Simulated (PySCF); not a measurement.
# CaO (Calcium monoxide) at BHLYP/def2-TZVPP

What is the vertical ionisation energy of CaO (Calcium monoxide) at BHLYP/def2-TZVPP? Input form: a Python script.

The calculation is run with PySCF 2.14.0.

5 further runs of the same task are left out: 5 set aside as unsound or not needed. Runs told in other sessions of the task aren't counted.

## 1. The molecule

CaO: 2 atoms, total charge 0, spin state singlet. As SMILES, `[O]=[Ca]`. Geometry: a GFN2-xTB relaxation, a rough one for these elements and not checked as a minimum.

Bond lengths: O1–Ca2 1.846 Å.

## 2. A single-point energy at BHLYP/def2-TZVPP

File calc.py:

```python
from pyscf import gto, dft

mol = gto.M(
    atom='''
O      0.000000     0.000000     0.000000
Ca     0.000000     0.000000     3.487830
''',
    basis='def2-tzvpp',
    verbose=3,
    charge=0,
    max_memory=1860,
    unit='bohr',
)

mf = dft.RKS(mol)
mf.xc = 'bhandhlyp'
mf.grids.level = 5
mf.conv_tol = 1e-10
mf.kernel()
if not mf.converged:
    mf = mf.newton().run(mf.mo_coeff, mf.mo_occ)

e_tot = mf.e_tot
print(f'total energy: {e_tot:.8f} hartree')
```

The run is started by

```
$ OMP_NUM_THREADS=1 python calc.py
```

Standard output:

```text
converged SCF energy = -752.758747352706
total energy: -752.75874735 hartree
```

It took 11 s on 1 thread of Arm Neoverse V1, shared host; peak memory 0.3 GiB.

## 3. The doublet cation

File calc.py:

```python
from pyscf import gto, dft

mol = gto.M(
    atom='''
O      0.000000     0.000000     0.000000
Ca     0.000000     0.000000     3.487830
''',
    verbose=4,
    charge=1,
    unit='bohr',
    basis='def2-tzvpp',
    max_memory=1860,
    spin=1,
)

myscf = dft.UKS(mol)
myscf.xc = 'bhandhlyp'
myscf.conv_tol = 1e-10
myscf.grids.level = 5
myscf.kernel()
if not myscf.converged:
    myscf = myscf.newton().run(myscf.mo_coeff, myscf.mo_occ)

e_final = myscf.e_tot
print('E(%s) = %.9f' % ('BHLYP', e_final))
```

The run is started by

```
$ OMP_NUM_THREADS=1 python calc.py
```

Standard output:

```text
PySCF version 2.14.0

[INPUT] num. atoms = 2
[INPUT] num. electrons = 27
[INPUT] charge = 1
[INPUT] spin (= nelec alpha-beta = 2S) = 1
[INPUT] symmetry False subgroup None
[INPUT] Mole.unit = bohr
[INPUT] Symbol           X                Y                Z      unit          X                Y                Z       unit  Magmom
[INPUT]  1 O      0.000000000000   0.000000000000   0.000000000000 AA    0.000000000000   0.000000000000   0.000000000000 Bohr   0.0
[INPUT]  2 Ca     0.000000000000   0.000000000000   1.845680151563 AA    0.000000000000   0.000000000000   3.487830000000 Bohr   0.0

nuclear repulsion = 45.8737954544803
number of shells = 25
number of NR pGTOs = 119
number of NR cGTOs = 67
basis = def2-tzvpp
ecp = {}

******** <class 'pyscf.dft.uks.UKS'> ********
method = UKS
initial guess = minao
damping factor = 0
level_shift factor = 0
DIIS = <class 'pyscf.scf.diis.CDIIS'>
diis_start_cycle = 1
diis_space = 8
diis_damp = 0
SCF conv_tol = 1e-10
SCF conv_tol_grad = None
SCF max_cycles = 50
direct_scf = True
direct_scf_tol = 1e-13
number electrons alpha = 14  beta = 13
XC library pyscf.dft.libxc version 7.0.0
    S. Lehtola, C. Steigemann, M. J.T. Oliveira, and M. A.L. Marques.,  SoftwareX 7, 1–5 (2018)
XC functionals = bhandhlyp
    Defined through Gaussian implementation.
radial grids:
    Treutler-Ahlrichs [JCP 102, 346 (1995); DOI:10.1063/1.469408] (M4) radial grids

becke partition: Becke, JCP 88, 2547 (1988); DOI:10.1063/1.454033
pruning grids: <function nwchem_prune>
grids dens level: 5
symmetrized grids: False
atomic radii adjust function: <function treutler_atomic_radii_adjust>
small_rho_cutoff = 0
Set gradient conv threshold to 1e-05
tot grids = 87720
init E= -752.612785163195
[... the frontier-level lines of each cycle are left out ...]


cycle= 1 E= -752.448056645611  delta_E= 0.165  |g|=  0.4  |ddm|= 1.43
cycle= 2 E= -752.358424756767  delta_E= 0.0896  |g|= 0.646  |ddm|= 0.553
cycle= 3 E= -752.531418708408  delta_E= -0.173  |g|= 0.0243  |ddm|= 0.323
cycle= 4 E= -752.531846199233  delta_E= -0.000427  |g|= 0.00974  |ddm|= 0.0278
cycle= 5 E= -752.531897452668  delta_E= -5.13e-05  |g|= 0.00287  |ddm|= 0.00768
cycle= 6 E= -752.531910415664  delta_E= -1.3e-05  |g|= 0.00104  |ddm|= 0.00438
cycle= 7 E= -752.531912524853  delta_E= -2.11e-06  |g|= 0.0004  |ddm|= 0.0018
cycle= 8 E= -752.531912795357  delta_E= -2.71e-07  |g|= 0.000104  |ddm|= 0.000688
cycle= 9 E= -752.531912818444  delta_E= -2.31e-08  |g|= 2.84e-05  |ddm|= 0.000221
cycle= 10 E= -752.531912819556  delta_E= -1.11e-09  |g|= 4.93e-06  |ddm|= 4.89e-05
cycle= 11 E= -752.53191281958  delta_E= -2.35e-11  |g|= 1.48e-06  |ddm|= 5.48e-06
Extra cycle  E= -752.531912819581  delta_E= -1.25e-12  |g|= 7.1e-07  |ddm|= 1.72e-06
converged SCF energy = -752.531912819581  <S^2> = 0.75573978  2S+1 = 2.0057316
E(BHLYP) = -752.531912820
```

It took 17 s on 1 thread of Arm Neoverse V1, shared host; peak memory 0.31 GiB.

## 4. Outcome

At BHLYP/def2-TZVPP:

| quantity | value |
| --- | --- |
| singlet CaO: total energy | -752.75875 Eh |
| singlet CaO: dipole moment | 9.90 D |
| singlet CaO: HOMO energy | -5.87 eV |
| singlet CaO: LUMO energy | -1.69 eV |
| singlet CaO: HOMO–LUMO gap | 4.19 eV |
| doublet cation: total energy | -752.53191 Eh |
| doublet cation: HOMO energy (highest over α and β) | -14.86 eV |
| doublet cation: LUMO energy (lowest over α and β) | -7.26 eV |
| doublet cation: ⟨S²⟩ | 0.756 |
| vertical ionisation energy (to the doublet cation) | 6.172 eV |

In words: The vertical ionisation energy comes to 6.17 eV (596 kJ/mol). −ε(HOMO) before ionisation, 5.87 eV, is 0.30 eV below this ionisation energy.
